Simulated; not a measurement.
**C₆H₁₆Cl₂N₂Ti: a spread of methods and bases**

How do the results and run time of C₆H₁₆Cl₂N₂Ti respond when the settings are drawn wide?

Computed with an electronic-structure code, Gaussian basis. Level: the settings change from run to run.

## (1) The geometry

An earlier PBE0-D4 in a triple-zeta def2 set relaxation fixed the geometry.

SMILES `CC(C)[NH][Ti]([Cl])([Cl])[NH]C(C)C`, 27 atoms, charge 0, spin multiplicity 1.

Atoms are counted from 1 here; the program's logs count them from 0.

Bond lengths: C1–C2 1.522 Å, C1–H12 1.093 Å, C1–H13 1.091 Å, C1–H14 1.094 Å, C2–C3 1.521 Å, C2–N4 1.451 Å, C2–H15 1.094 Å, C3–H16 1.095 Å, C3–H17 1.092 Å, C3–H18 1.093 Å, N4–Ti5 1.850 Å, N4–H19 1.020 Å, Ti5–Cl6 2.228 Å, Ti5–Cl7 2.224 Å, Ti5–N8 1.850 Å, N8–C9 1.455 Å, N8–H20 1.018 Å, C9–C10 1.517 Å and more. Angles: C2–C1–H12 110.8°, C2–C1–H13 110.7°, C2–C1–H14 110.6°, H12–C1–H13 108.7°, H12–C1–H14 107.9°, H13–C1–H14 108.1°, C1–C2–C3 111.6°, C1–C2–N4 110.8°, C1–C2–H15 108.3°, C3–C2–N4 110.8°, C3–C2–H15 108.8°, N4–C2–H15 106.3°, C2–C3–H16 110.5°, C2–C3–H17 111.0°, C2–C3–H18 110.9°, H16–C3–H17 108.0°, H16–C3–H18 107.8°, H17–C3–H18 108.6° and more.

## (2) PBEsol/cc-pVTZ

in.yaml

```yaml
crystal:
  periodic: [false, false, false]
  atoms:
    - {symbol: C, position_ang: [-1.262327, -2.570791, -0.938564]}
    - {symbol: C, position_ang: [-1.132074, -1.312092, -0.092481]}
    - {symbol: C, position_ang: [-1.951985, -1.407971, 1.185525]}
    - {symbol: N, position_ang: [-1.504068, -0.135669, -0.856659]}
    - {symbol: Ti, position_ang: [-0.622242, 1.316879, -1.588084]}
    - {symbol: Cl, position_ang: [-1.701265, 3.172631, -0.991053]}
    - {symbol: Cl, position_ang: [-0.534253, 1.078078, -3.797394]}
    - {symbol: N, position_ang: [1.116562, 1.207192, -0.964669]}
    - {symbol: C, position_ang: [1.818569, 1.520407, 0.270127]}
    - {symbol: C, position_ang: [0.832017, 1.772618, 1.395210]}
    - {symbol: C, position_ang: [2.790176, 0.403487, 0.622176]}
    - {symbol: H, position_ang: [-0.936955, -3.451034, -0.378287]}
    - {symbol: H, position_ang: [-0.659888, -2.490132, -1.844835]}
    - {symbol: H, position_ang: [-2.303591, -2.727641, -1.236308]}
    - {symbol: H, position_ang: [-0.078399, -1.185404, 0.174097]}
    - {symbol: H, position_ang: [-3.013586, -1.535472, 0.951414]}
    - {symbol: H, position_ang: [-1.846041, -0.502993, 1.786674]}
    - {symbol: H, position_ang: [-1.637675, -2.264819, 1.786339]}
    - {symbol: H, position_ang: [-2.498863, -0.145995, -1.081006]}
    - {symbol: H, position_ang: [1.760875, 0.927257, -1.701008]}
    - {symbol: H, position_ang: [2.398680, 2.441420, 0.113767]}
    - {symbol: H, position_ang: [0.151655, 2.590917, 1.153013]}
    - {symbol: H, position_ang: [0.236381, 0.876950, 1.592330]}
    - {symbol: H, position_ang: [1.364427, 2.033895, 2.311617]}
    - {symbol: H, position_ang: [3.503113, 0.227724, -0.187655]}
    - {symbol: H, position_ang: [3.358391, 0.658699, 1.519759]}
    - {symbol: H, position_ang: [2.250668, -0.528639, 0.809353]}
basis:
  gaussian: {orbitals: cc-pVTZ}
hamiltonian: {xc: {name: PBEsol}}
```

Started as:

```sh
$ dft run in.yaml --threads 11 --pin off --events-out ev --progress --plain --max-ram 174080MiB --backend cuda --devices 0, --max-vram 75GiB
```

Log:

```text
Functional definition: PBEsol
  name "PBEsol"
  cite "Perdew et al., Phys. Rev. Lett. 100, 136406 (2008) doi:10.1103/PhysRevLett.100.136406"
  cite "Perdew, Burke & Ernzerhof, Phys. Rev. Lett. 77, 3865 (1996) doi:10.1103/PhysRevLett.77.3865"
  parent pbesol
  exchange = pbesol_x
  correlation = pbesol_c
3347 factors; their error is unknown
mean field evaluation 1: about -57463.7593 eV, gradient 1.3e2 eV
mean field evaluation 2: about -57195.6778 eV, gradient 3.1e2 eV
mean field evaluation 4: about -57500.3438 eV, gradient 3.9e1 eV
mean field evaluation 8: about -57503.6752 eV, gradient 1.9e0 eV
mean field evaluation 16: about -57503.6120 eV, gradient 1.1e-2 eV
mean field -57503.61197904 eV, -2113.2187628817 hartree, gradient 4.3e-5 eV, S^2 0.000000; 0 other end points of the search recorded, 0 dependent functions left out
reference -57503.61206125 eV, -2113.2187659028 hartree; 61, 61 occupied and 539, 539 virtual orbitals, 3347 factors
Total energy: -57503.61206125 eV, -2113.2187659028 hartree
```

Wall time 7.5 s (1 × H100 with 11 threads of AMD EPYC 7R13, shared host).

## (3) rPW86-PBE/cc-pVDZ

Options: charge -1, multiplicity 2, D4 dispersion, high accuracy.

in.yaml: that of step 2 with these lines changed.

```diff
@@ -31,3 +31,7 @@
 basis:
-  gaussian: {orbitals: cc-pVTZ}
-hamiltonian: {xc: {name: PBEsol}}
+  gaussian: {orbitals: cc-pVDZ}
+total_charge: -1
+magnetization: {spin_polarized: true, initial_magnetization: 1}
+hamiltonian: {xc: {name: rPW86-PBE}, dispersion: d4}
+accuracy: high
+output: {forces: true}
```

Same command.

Log (excerpt; [...] marks lines left out):

```text
Functional definition: rPW86-PBE
  name "rPW86-PBE"
  cite "Murray, Lee & Langreth, J. Chem. Theory Comput. 5, 2754 (2009) doi:10.1021/ct900365q"
  cite "Perdew, Burke & Ernzerhof, Phys. Rev. Lett. 77, 3865 (1996) doi:10.1103/PhysRevLett.77.3865"
  parent pbe
[...]
6857 factors; integrals over basis functions are off by at most 5.2e-8 eV
[...]
mean field -57688.32949813 eV, -2120.0070065022 hartree, gradient 8.9e-8 eV, S^2 0.752862; 8 other end points of the search recorded, 0 dependent functions left out
[...]
reference -57688.32952244 eV, -2120.0070073956 hartree; 62, 61 occupied and 209, 210 virtual orbitals, 6857 factors
Total energy: -57689.34129245 eV, -2120.0441892577 hartree
Atom 0 at    -1.262327    -2.570791    -0.938564 Å, force     0.096847    -0.112175     0.174790 eV/Å
Atom 1 at    -1.132074    -1.312092    -0.092481 Å, force    -0.418209     0.303940    -0.422666 eV/Å
[...]
Atom 17 at    -1.637675    -2.264819     1.786339 Å, force     0.111691    -0.487758     0.416083 eV/Å
Atom 18 at    -2.498863    -0.145995    -1.081006 Å, force    -0.639641    -0.119179    -0.010316 eV/Å
Atom 19 at     1.760875     0.927257    -1.701008 Å, force     0.848964    -0.062699    -0.466214 eV/Å
Atom 20 at     2.398680     2.441420     0.113767 Å, force     0.414047     0.520051     0.067659 eV/Å
Atom 21 at     0.151655     2.590917     1.153013 Å, force    -0.350089     0.293456    -0.169952 eV/Å
Atom 22 at     0.236381     0.876950     1.592330 Å, force    -0.309920    -0.366606     0.065628 eV/Å
Atom 23 at     1.364427     2.033895     2.311617 Å, force     0.306695     0.138064     0.540028 eV/Å
Atom 24 at     3.503113     0.227724    -0.187655 Å, force     0.319006    -0.092288    -0.428454 eV/Å
Atom 25 at     3.358391     0.658699     1.519759 Å, force     0.391241     0.054263     0.517776 eV/Å
Atom 26 at     2.250668    -0.528639     0.809353 Å, force    -0.279291    -0.458545     0.066643 eV/Å
Dipole moment:     0.303654    -0.770556     0.867080 e Å
```

Run time: 17 s. Hardware: 1 × H100 with 11 threads of AMD EPYC 7R13, shared host; peak host memory 2.4 GiB.

Largest force 2.020 eV/Å, ⟨S²⟩ 0.753.

## (4) CAM-B3LYP/ANO-RCC-VTZP

in.yaml: that of step 3 with these lines changed.

```diff
@@ -31,7 +31,4 @@
 basis:
-  gaussian: {orbitals: cc-pVDZ}
-total_charge: -1
-magnetization: {spin_polarized: true, initial_magnetization: 1}
-hamiltonian: {xc: {name: rPW86-PBE}, dispersion: d4}
-accuracy: high
+  gaussian: {orbitals: ANO-RCC-VTZP}
+hamiltonian: {xc: {name: CAM-B3LYP}}
 output: {forces: true}
```

Same command.

Log (excerpt; [...] marks lines left out):

```text
Functional definition: CAM-B3LYP
  name "CAM-B3LYP"
  cite "Yanai, Tew & Handy, Chem. Phys. Lett. 393, 51 (2004) doi:10.1016/j.cplett.2004.06.011"
  cite "Iikura, Tsuneda, Yanai & Hirao, J. Chem. Phys. 115, 3540 (2001) doi:10.1063/1.1383587"
  cite "Becke, Phys. Rev. A 38, 3098 (1988) doi:10.1103/PhysRevA.38.3098"
  cite "Lee, Yang & Parr, Phys. Rev. B 37, 785 (1988) doi:10.1103/PhysRevB.37.785"
  cite "Vosko, Wilk & Nusair, Can. J. Phys. 58, 1200 (1980) doi:10.1139/p80-159"
[...]
  # Exact exchange under (alpha + beta erf(omega r))/r, Becke's under what is left of 1/r.
[...]
3943 factors; their error is unknown
1115 factors; integrals over basis functions are off by at most 1.2e-5 eV
[...]
mean field -57832.42317929 eV, -2125.3023516145 hartree, gradient 4.8e-5 eV, S^2 0.000000; 0 other end points of the search recorded, 0 dependent functions left out
[...]
Atom 17 at    -1.637675    -2.264819     1.786339 Å, force    -0.033618     0.084550    -0.054164 eV/Å
Atom 18 at    -2.498863    -0.145995    -1.081006 Å, force     0.062083     0.008232     0.015295 eV/Å
Atom 19 at     1.760875     0.927257    -1.701008 Å, force    -0.049374     0.024765     0.042725 eV/Å
Atom 20 at     2.398680     2.441420     0.113767 Å, force    -0.076084    -0.121302     0.021455 eV/Å
Atom 21 at     0.151655     2.590917     1.153013 Å, force     0.085467    -0.087983     0.044235 eV/Å
Atom 22 at     0.236381     0.876950     1.592330 Å, force     0.069245     0.104370    -0.007104 eV/Å
Atom 23 at     1.364427     2.033895     2.311617 Å, force    -0.055213    -0.023099    -0.085631 eV/Å
Atom 24 at     3.503113     0.227724    -0.187655 Å, force    -0.067519     0.016571     0.078416 eV/Å
Atom 25 at     3.358391     0.658699     1.519759 Å, force    -0.051980    -0.029754    -0.088897 eV/Å
Atom 26 at     2.250668    -0.528639     0.809353 Å, force     0.066035     0.093108    -0.016092 eV/Å
Dipole moment:     0.410909    -0.590705     0.618724 e Å
```

Run time: 17 s. Hardware: 1 × H100 with 11 threads of AMD EPYC 7R13, shared host; peak host memory 2.9 GiB.

Largest force 0.272 eV/Å, dipole 4.56 D.

## (5) SPW92/def2-mTZVPP

Options: unrestricted orbitals, atoms shaken by 0.03 Å, density fitting with def2-universal-jkfit, finite nuclei.

in.yaml

```yaml
crystal:
  periodic: [false, false, false]
  atoms:
    - {symbol: C, position_ang: [-1.296390, -2.517031, -0.930640]}
    - {symbol: C, position_ang: [-1.139363, -1.303815, -0.098421]}
    - {symbol: C, position_ang: [-1.966923, -1.407309, 1.154093]}
    - {symbol: N, position_ang: [-1.513927, -0.212065, -0.881732]}
    - {symbol: Ti, position_ang: [-0.660443, 1.351211, -1.592205]}
    - {symbol: Cl, position_ang: [-1.677283, 3.176791, -0.968973]}
    - {symbol: Cl, position_ang: [-0.533034, 1.049895, -3.823291]}
    - {symbol: N, position_ang: [1.125312, 1.206684, -1.002092]}
    - {symbol: C, position_ang: [1.845110, 1.573363, 0.276857]}
    - {symbol: C, position_ang: [0.806039, 1.798654, 1.391337]}
    - {symbol: C, position_ang: [2.744460, 0.319647, 0.613143]}
    - {symbol: H, position_ang: [-0.891034, -3.416547, -0.387356]}
    - {symbol: H, position_ang: [-0.633515, -2.477593, -1.843224]}
    - {symbol: H, position_ang: [-2.352025, -2.757377, -1.243297]}
    - {symbol: H, position_ang: [-0.017548, -1.257935, 0.189327]}
    - {symbol: H, position_ang: [-3.061245, -1.549175, 0.987170]}
    - {symbol: H, position_ang: [-1.829020, -0.532075, 1.791432]}
    - {symbol: H, position_ang: [-1.659142, -2.288134, 1.735460]}
    - {symbol: H, position_ang: [-2.472016, -0.140122, -1.089899]}
    - {symbol: H, position_ang: [1.743202, 0.954300, -1.675525]}
    - {symbol: H, position_ang: [2.433995, 2.481659, 0.111038]}
    - {symbol: H, position_ang: [0.099054, 2.597471, 1.197177]}
    - {symbol: H, position_ang: [0.181117, 0.899528, 1.590941]}
    - {symbol: H, position_ang: [1.345522, 1.984838, 2.297427]}
    - {symbol: H, position_ang: [3.465094, 0.225845, -0.197799]}
    - {symbol: H, position_ang: [3.362779, 0.644083, 1.478660]}
    - {symbol: H, position_ang: [2.248671, -0.543889, 0.803740]}
basis:
  gaussian: {orbitals: def2-mTZVPP, fitting: {mean_field: def2-universal-jkfit}, nuclear_model: gaussian}
magnetization: {spin_polarized: true, initial_magnetization: 0}
hamiltonian: {xc: {name: SPW92}}
```

Same command.

Log:

```text
Functional definition: SPW92
  name "SPW92"
  cite "Dirac, Proc. Camb. Phil. Soc. 26, 376 (1930) doi:10.1017/S0305004100016108"
  cite "Slater, Phys. Rev. 81, 385 (1951) doi:10.1103/PhysRev.81.385"
  cite "Perdew & Wang, Phys. Rev. B 45, 13244 (1992) doi:10.1103/PhysRevB.45.13244"
  exchange = slater_x
  correlation = pw_c
1412 factors; integrals over basis functions are off by at most 4.0e-1 eV
mean field evaluation 1: about -57368.5662 eV, gradient 9.8e1 eV
mean field evaluation 2: about -56830.2751 eV, gradient 3.6e2 eV
mean field evaluation 4: about -57306.5789 eV, gradient 2.0e2 eV
mean field evaluation 8: about -57411.3600 eV, gradient 3.4e-1 eV
mean field -57411.36223324 eV, -2109.8286472525 hartree, gradient 1.2e-5 eV, S^2 0.000000; 0 other end points of the search recorded, 0 dependent functions left out
reference -57411.36229002 eV, -2109.8286493390 hartree; 61, 61 occupied and 268, 268 virtual orbitals, 1412 factors
Total energy: -57411.36229002 eV, -2109.8286493390 hartree
```

Wall time 2.8 s (1 × H100 with 11 threads of AMD EPYC 7R13, shared host).

⟨S²⟩ 0.000.

## (6) PBE/def2-TZVP

Options: charge +1, multiplicity 2, atoms shaken by 0.08 Å, D3(BJ) dispersion.

in.yaml

```yaml
crystal:
  periodic: [false, false, false]
  atoms:
    - {symbol: C, position_ang: [-1.240363, -2.599378, -0.898760]}
    - {symbol: C, position_ang: [-1.100391, -1.432748, -0.106337]}
    - {symbol: C, position_ang: [-1.875242, -1.383457, 1.208669]}
    - {symbol: N, position_ang: [-1.521367, -0.182888, -0.867880]}
    - {symbol: Ti, position_ang: [-0.659270, 1.355993, -1.540875]}
    - {symbol: Cl, position_ang: [-1.714905, 3.192188, -0.897817]}
    - {symbol: Cl, position_ang: [-0.673392, 0.993739, -3.941617]}
    - {symbol: N, position_ang: [0.983725, 1.276619, -0.971716]}
    - {symbol: C, position_ang: [1.826463, 1.526731, 0.084546]}
    - {symbol: C, position_ang: [0.755237, 1.917484, 1.407320]}
    - {symbol: C, position_ang: [2.832186, 0.603126, 0.567934]}
    - {symbol: H, position_ang: [-0.772404, -3.522403, -0.392385]}
    - {symbol: H, position_ang: [-0.749948, -2.449596, -1.779571]}
    - {symbol: H, position_ang: [-2.299746, -2.721201, -1.138342]}
    - {symbol: H, position_ang: [-0.216598, -1.322371, 0.223434]}
    - {symbol: H, position_ang: [-2.945728, -1.607196, 0.921361]}
    - {symbol: H, position_ang: [-1.753524, -0.660292, 1.900969]}
    - {symbol: H, position_ang: [-1.728449, -2.087988, 1.801983]}
    - {symbol: H, position_ang: [-2.462421, -0.095583, -1.088685]}
    - {symbol: H, position_ang: [1.854359, 0.955560, -1.776810]}
    - {symbol: H, position_ang: [2.389536, 2.442087, 0.133834]}
    - {symbol: H, position_ang: [0.177774, 2.424539, 1.165121]}
    - {symbol: H, position_ang: [0.228770, 1.031534, 1.477530]}
    - {symbol: H, position_ang: [1.405317, 1.910130, 2.265331]}
    - {symbol: H, position_ang: [3.414386, 0.154095, -0.180467]}
    - {symbol: H, position_ang: [3.317952, 0.828158, 1.611259]}
    - {symbol: H, position_ang: [2.241373, -0.708638, 0.770178]}
basis:
  gaussian: {orbitals: def2-TZVP}
total_charge: 1
magnetization: {spin_polarized: true, initial_magnetization: 1}
hamiltonian: {xc: {name: PBE}, dispersion: d3bj}
output: {forces: true}
```

Launched as before.

Log (excerpt; [...] marks lines left out):

```text
Functional definition: PBE
  name "PBE"
  cite "Perdew, Burke & Ernzerhof, Phys. Rev. Lett. 77, 3865 (1996) doi:10.1103/PhysRevLett.77.3865"
  parent pbe
[...]
3019 factors; their error is unknown
[...]
mean field -57588.78690231 eV, -2116.3488835780 hartree, gradient 4.5e-5 eV, S^2 0.757978; 6 other end points of the search recorded, 0 dependent functions left out
[...]
reference -57588.78696834 eV, -2116.3488860047 hartree; 61, 60 occupied and 402, 403 virtual orbitals, 3019 factors
Total energy: -57589.66288756 eV, -2116.3810754421 hartree
Atom 0 at    -1.240363    -2.599378    -0.898760 Å, force    -1.407705    -3.447593     1.142254 eV/Å
Atom 1 at    -1.100391    -1.432748    -0.106337 Å, force    -5.822809     2.943218     0.074675 eV/Å
Atom 2 at    -1.875242    -1.383457     1.208669 Å, force    -4.319696     2.374484    -6.915193 eV/Å
[...]
Atom 17 at    -1.728449    -2.087988     1.801983 Å, force     2.218235    -7.580517     4.673496 eV/Å
Atom 18 at    -2.462421    -0.095583    -1.088685 Å, force    -3.063791    -0.415835    -0.350810 eV/Å
Atom 19 at     1.854359     0.955560    -1.776810 Å, force    -3.489700     0.602190     1.554634 eV/Å
Atom 20 at     2.389536     2.442087     0.133834 Å, force     0.183976     1.561706    -0.959548 eV/Å
Atom 21 at     0.177774     2.424539     1.165121 Å, force   -15.696211    16.322216    -6.345833 eV/Å
Atom 22 at     0.228770     1.031534     1.477530 Å, force    -1.080431    -2.720447     0.352730 eV/Å
Atom 23 at     1.405317     1.910130     2.265331 Å, force    -0.152733     1.109593     0.569043 eV/Å
Atom 24 at     3.414386     0.154095    -0.180467 Å, force     1.873285    -0.085133    -1.184368 eV/Å
Atom 25 at     3.317952     0.828158     1.611259 Å, force    -0.641115    -0.194204    -2.204260 eV/Å
Atom 26 at     2.241373    -0.708638     0.770178 Å, force     1.007381     3.219326    -0.051334 eV/Å
Dipole moment:     0.635878    -0.677574     0.768076 e Å
```

Run time: 11 s. Hardware: 1 × H100 with 11 threads of AMD EPYC 7R13, shared host.

Largest force 24.219 eV/Å, ⟨S²⟩ 0.758.

## (7) wB97/def2-SVPD

Options: charge +1, multiplicity 2, atoms shaken by 0.15 Å.

in.yaml

```yaml
crystal:
  periodic: [false, false, false]
  atoms:
    - {symbol: C, position_ang: [-1.338619, -2.589284, -0.851756]}
    - {symbol: C, position_ang: [-0.998525, -1.463353, -0.122371]}
    - {symbol: C, position_ang: [-2.014771, -1.364551, 1.128623]}
    - {symbol: N, position_ang: [-1.590820, -0.207804, -0.821927]}
    - {symbol: Ti, position_ang: [-0.580973, 1.327256, -1.519323]}
    - {symbol: Cl, position_ang: [-1.952210, 3.059286, -1.101928]}
    - {symbol: Cl, position_ang: [-0.678331, 0.943599, -3.621321]}
    - {symbol: N, position_ang: [1.352125, 1.021409, -0.779505]}
    - {symbol: C, position_ang: [1.584655, 1.387767, 0.366774]}
    - {symbol: C, position_ang: [1.096640, 1.670126, 1.370283]}
    - {symbol: C, position_ang: [2.624346, 0.411668, 0.679122]}
    - {symbol: H, position_ang: [-1.113792, -3.032127, -0.403328]}
    - {symbol: H, position_ang: [-0.647461, -2.578632, -1.908749]}
    - {symbol: H, position_ang: [-2.255327, -2.784159, -0.951380]}
    - {symbol: H, position_ang: [-0.070743, -0.990103, 0.033532]}
    - {symbol: H, position_ang: [-2.933548, -1.448960, 0.981837]}
    - {symbol: H, position_ang: [-1.676571, -0.385064, 1.627352]}
    - {symbol: H, position_ang: [-1.492591, -2.248325, 1.628037]}
    - {symbol: H, position_ang: [-2.443202, -0.372305, -1.074490]}
    - {symbol: H, position_ang: [1.888495, 0.806121, -1.697075]}
    - {symbol: H, position_ang: [2.440590, 2.573689, 0.185566]}
    - {symbol: H, position_ang: [0.382443, 2.600950, 1.144385]}
    - {symbol: H, position_ang: [0.182263, 1.058622, 1.653404]}
    - {symbol: H, position_ang: [1.344559, 1.869802, 2.459819]}
    - {symbol: H, position_ang: [3.399010, 0.306717, -0.200525]}
    - {symbol: H, position_ang: [3.644794, 0.667537, 1.485553]}
    - {symbol: H, position_ang: [2.352540, -0.446911, 0.939683]}
basis:
  gaussian: {orbitals: def2-SVPD}
total_charge: 1
magnetization: {spin_polarized: true, initial_magnetization: 1}
hamiltonian: {xc: {name: wB97}}
output: {forces: true}
```

Same command.

Log (excerpt; [...] marks lines left out):

```text
Functional definition: wB97
  name "wB97"
  cite "Chai & Head-Gordon, J. Chem. Phys. 128, 084106 (2008) doi:10.1063/1.2834918"
  cite "Becke, J. Chem. Phys. 107, 8554 (1997) doi:10.1063/1.475007"
[...]
  # The coefficients of nought are those of the uniform gas.
[...]
      + integral(e_c_pw_opposite_spin*poly(b97_u_opposite, 1, cos1, cos2, cos3, cos4))
3316 factors; their error is unknown
1429 factors; integrals over basis functions are off by at most 3.9e-5 eV
[...]
mean field -57580.59090304 eV, -2116.0476861603 hartree, gradient 2.8e-6 eV, S^2 0.795062; 4 other end points of the search recorded, 0 dependent functions left out
[...]
reference -57580.59088233 eV, -2116.0476853992 hartree; 61, 60 occupied and 315, 316 virtual orbitals, 3316 factors
Total energy: -57580.59088233 eV, -2116.0476853992 hartree
[...]
Atom 17 at    -1.492591    -2.248325     1.628037 Å, force    -1.613150     0.872089     0.846351 eV/Å
Atom 18 at    -2.443202    -0.372305    -1.074490 Å, force    -7.233223    -1.019419    -2.197983 eV/Å
Atom 19 at     1.888495     0.806121    -1.697075 Å, force     0.122251     0.257332     3.117030 eV/Å
Atom 20 at     2.440590     2.573689     0.185566 Å, force    -0.433370    -1.144815    -0.163794 eV/Å
Atom 21 at     0.382443     2.600950     1.144385 Å, force     0.753570    -0.968959     0.790685 eV/Å
Atom 22 at     0.182263     1.058622     1.653404 Å, force     0.442990    -0.286760    -0.539412 eV/Å
Atom 23 at     1.344559     1.869802     2.459819 Å, force     1.607153    -0.337392    -1.611974 eV/Å
Atom 24 at     3.399010     0.306717    -0.200525 Å, force    -1.704552    -0.259597     1.192624 eV/Å
Atom 25 at     3.644794     0.667537     1.485553 Å, force    -3.746609    -0.215898    -1.625105 eV/Å
Atom 26 at     2.352540    -0.446911     0.939683 Å, force    -3.298822    -7.969959     2.330003 eV/Å
Dipole moment:     1.288117    -0.366021     0.947985 e Å
```

Run time: 14 s. Hardware: 1 × H100 with 11 threads of AMD EPYC 7R13, shared host.

Largest force 59.243 eV/Å, ⟨S²⟩ 0.795.

(Continued in part 2 of 2.)
